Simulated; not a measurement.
# InH− (doublet): correlated methods under varied settings at distance In1–H2 = 3.587 Å

What do other methods and options give for InH− (doublet) at this geometry, and how long do they take?

Computed with an electronic-structure code, Gaussian basis. Level: the settings change from run to run.

18 further runs of the same task are left out: 1 for a known fault of the program, 12 that didn't finish, 5 set aside as unsound or not needed.

### 1 What is computed

The geometry derives from a PBE0/def2-TZVPD stationary point (not a proven minimum). One bond is set to the value named and the two fragments are kept rigid. No spin-orbit coupling is included. Elements past krypton take def2 core potentials.

2 atoms, charge -1, spin multiplicity 2.

Atoms are counted from 1 here; the program's logs count them from 0.

No contacts short enough for the rule that draws bonds.

### 2 CCSD(T)/def2-SVPD

Input file in.yaml:

```yaml
crystal:
  periodic: [false, false, false]
  atoms:
    - {symbol: In, position_ang: [0.000000, 0.000000, 0.000000]}
    - {symbol: H, position_ang: [0.000000, 0.000000, 3.587000]}
basis:
  gaussian: {orbitals: def2-SVPD}
total_charge: -1
magnetization: {spin_polarized: true, initial_magnetization: 1}
hamiltonian: {xc: {name: B3LYP}}
correlation: {method: ccsd_t, electrons: outside_noble_gas}
accuracy: high
scf: {omitted_lower_state_checks: [cluster_reference]}
```

Run with:

```sh
$ dft run in.yaml --threads 1 --pin off --events-out ev --progress --plain --max-ram 2393MiB
```

The log of the run, shortened:

```text
Functional definition: B3LYP
  name "B3LYP"
  cite "Stephens, Devlin, Chabalowski & Frisch, J. Phys. Chem. 98, 11623 (1994) doi:10.1021/j100096a001"
  cite "Becke, Phys. Rev. A 38, 3098 (1988) doi:10.1103/PhysRevA.38.3098"
  cite "Lee, Yang & Parr, Phys. Rev. B 37, 785 (1988) doi:10.1103/PhysRevB.37.785"
  cite "Vosko, Wilk & Nusair, Can. J. Phys. 58, 1200 (1980) doi:10.1139/p80-159"
[...]
899 factors; integrals over basis functions are off by at most 2.4e-9 eV
[...]
mean field -5190.17872484 eV, -190.7355501085 hartree, gradient 3.0e-8 eV, S^2 0.837458; 16 other end points of the search recorded, 0 dependent functions left out
9 core orbitals not correlated: weight in the atoms' cores, before any rotation towards them, 0.999 or more for the frozen orbitals, at most 0.000 for the correlated occupied ones
reference -5161.79328014 eV, -189.6924042561 hartree; 3, 2 occupied and 28, 29 virtual orbitals, 899 factors
second order -1.58884336 eV of doubles, -0.18773100 eV of singles
cycle   1  -2.10670045 eV  change   -3.4e-1 eV  update   8.2e-2
[...]
cycle  35  -2.33749280 eV  change  -1.8e-10 eV  update  2.9e-10
perturbative correction -0.06167998 eV, -0.0022666974 hartree
Total energy: -5164.19245292 eV, -189.7805722294 hartree
Checks for a lower state left out: cluster_reference
```

Wall time 16 s (1 thread of Arm Neoverse V2, shared host).

From the report: ⟨S²⟩ of the determinant 0.837 (pure doublet: 0.75); correlation -2.3992 eV; T1 0.040; largest double amplitude 0.09. The orbitals are Kohn-Sham ones, so correlation energy and T1 don't compare with those on Hartree-Fock orbitals.

### 3 CCSDT(Q) on ROHF/def2-SVPD

Input file in.yaml:

```yaml
crystal:
  periodic: [false, false, false]
  atoms:
    - {symbol: In, position_ang: [0.000000, 0.000000, 0.000000]}
    - {symbol: H, position_ang: [0.000000, 0.000000, 3.587000]}
basis:
  gaussian: {orbitals: def2-SVPD}
total_charge: -1
magnetization: {spin_polarized: false, initial_magnetization: 1}
correlation: {method: ccsdt_q, electrons: outside_noble_gas}
accuracy: high
```

The command is unchanged.

The log of the run, shortened:

```text
Functional definition: HF
  name "HF"
  cite "Fock, Z. Phys. 61, 126 (1930) doi:10.1007/BF01340294"
  parent pbe
[...]
899 factors; integrals over basis functions are off by at most 2.4e-9 eV
[...]
mean field -5162.07079398 eV, -189.7026027015 hartree, gradient 1.2e-8 eV, S^2 0.750000; 11 other end points of the search recorded, 0 dependent functions left out
[...]
determinant -5162.07079398 eV, -189.7026027015 hartree, with singles and doubles -5164.30406946 eV, -189.7846740615 hartree
determinant -5161.39882907 eV, -189.6779084465 hartree, with singles and doubles -5163.59813076 eV, -189.7587312929 hartree
determinant -5160.79686188 eV, -189.6557865605 hartree, with singles and doubles -5162.55507767 eV, -189.7203997989 hartree
determinant -5159.83457369 eV, -189.6204231218 hartree, with singles and doubles -5162.18298572 eV, -189.7067256720 hartree
unrestricted determinant -5162.31813983 eV, -189.7116924940 hartree, S^2 1.3823
9 core orbitals not correlated: weight in the atoms' cores, before any rotation towards them, 1.000 or more for the frozen orbitals, at most 0.000 for the correlated occupied ones
reference -5162.07079398 eV, -189.7026027015 hartree; 3, 2 occupied and 28, 29 virtual orbitals, 899 factors
second order -1.49256784 eV of doubles, -0.04146017 eV of singles
cycle   1  -1.94131111 eV  change   -4.1e-1 eV  update   8.6e-2
[...]
cycle  42  -2.29006490 eV  change   2.0e-11 eV  update  3.0e-10
perturbative correction -0.00253951 eV, -0.0000933252 hartree
Total energy: -5164.36339838 eV, -189.7868543593 hartree
```

Wall time 8.5 s (1 thread of Arm Neoverse V2, shared host).

From the report: correlation -2.2926 eV; T1 0.062; largest double amplitude 0.09.

### 4 CCSDT on UHF/def2-SVP

Input file in.yaml:

```yaml
crystal:
  periodic: [false, false, false]
  atoms:
    - {symbol: In, position_ang: [0.000000, 0.000000, 0.000000]}
    - {symbol: H, position_ang: [0.000000, 0.000000, 3.587000]}
basis:
  gaussian: {orbitals: def2-SVP}
total_charge: -1
magnetization: {spin_polarized: true, initial_magnetization: 1}
correlation: {method: ccsdt, electrons: all}
```

The command is unchanged.

The log of the run, shortened:

```text
Functional definition: HF
  name "HF"
  cite "Fock, Z. Phys. 61, 126 (1930) doi:10.1007/BF01340294"
  parent pbe
[...]
652 factors; integrals over basis functions are off by at most 7.2e-8 eV
[...]
mean field -5162.22632129 eV, -189.7083182248 hartree, gradient 2.0e-6 eV, S^2 1.464603; 25 other end points of the search recorded, 0 dependent functions left out
determinant -5162.22632129 eV, -189.7083182248 hartree, with singles and doubles -5164.87279287 eV, -189.8055742613 hartree
determinant -5162.02381949 eV, -189.7008764210 hartree, with singles and doubles -5164.83510308 eV, -189.8041891871 hartree
determinant -5161.93662565 eV, -189.6976721062 hartree, with singles and doubles -5164.26665354 eV, -189.7832990518 hartree
determinant -5161.63233942 eV, -189.6864897937 hartree, with singles and doubles -5164.02206074 eV, -189.7743104323 hartree
[...]
determinant -5159.15238610 eV, -189.5953531901 hartree, with singles and doubles -5162.29990650 eV, -189.7110224314 hartree
determinant -5162.22632129 eV, -189.7083182248 hartree, with singles and doubles -5164.91306029 eV, -189.8070540620 hartree
determinant -5162.22632129 eV, -189.7083182248 hartree, with singles and doubles -5164.97131212 eV, -189.8091947770 hartree
determinant -5162.02381949 eV, -189.7008764210 hartree, with singles and doubles -5164.93598610 eV, -189.8078965699 hartree
determinant -5161.91759129 eV, -189.6969726064 hartree, with singles and doubles -5164.96780432 eV, -189.8090658680 hartree
reference -5162.22632129 eV, -189.7083182248 hartree; 12, 11 occupied and 19, 20 virtual orbitals, 652 factors
second order -2.10152960 eV of doubles, -0.00000000 eV of singles
cycle   1  -2.35291237 eV  change   -2.5e-1 eV  update   7.5e-2
[...]
cycle  27  -2.89162646 eV  change   -8.3e-7 eV  update   4.7e-7
Total energy: -5165.11794775 eV, -189.8145835371 hartree
```

Wall time 30 s (1 thread of Arm Neoverse V2, shared host); peak memory 0.32 GiB.

From the report: ⟨S²⟩ of the determinant 1.465 (pure doublet: 0.75); correlation -2.8916 eV; T1 0.063; largest double amplitude 0.30. The determinant is far from a pure spin state, so its energy mixes those of several spin states (harmless only where they are near-degenerate, as at dissociation).

### 5 All runs side by side

Where basis and cores are those of an earlier FCI/def2-SVPD run (-5164.3638 eV), and the state is the same kind, the miss against it is given.

```tsv
level	correlated	functions	energy (eV)	from FCI (meV)	time
CCSD(T)/def2-SVPD (on B3LYP orbitals)	outside noble gas	40	-5164.1925	171.3	16 s
CCSDT(Q) on ROHF/def2-SVPD	outside noble gas	40	-5164.3634	0.4	8.5 s
CCSDT on UHF/def2-SVP	all	31	-5165.1179		30 s
```

### 6 Results

| quantity | value |
| --- | --- |
| runs | 3 |
| quickest | CCSDT(Q) on ROHF/def2-SVPD, 8.5 s |
| slowest | CCSDT on UHF/def2-SVP, 30 s |

What this shows: Total energies in different bases, with other cores or another treatment of relativity can't be set against each other. CCSDT on UHF/def2-SVP took 3 times as long as CCSDT(Q) on ROHF/def2-SVPD; the jobs differ in more than the method. Among the correlated runs with a miss given, it spans +0 to +171 meV. Cores frozen from Kohn-Sham orbitals shift the total energy.
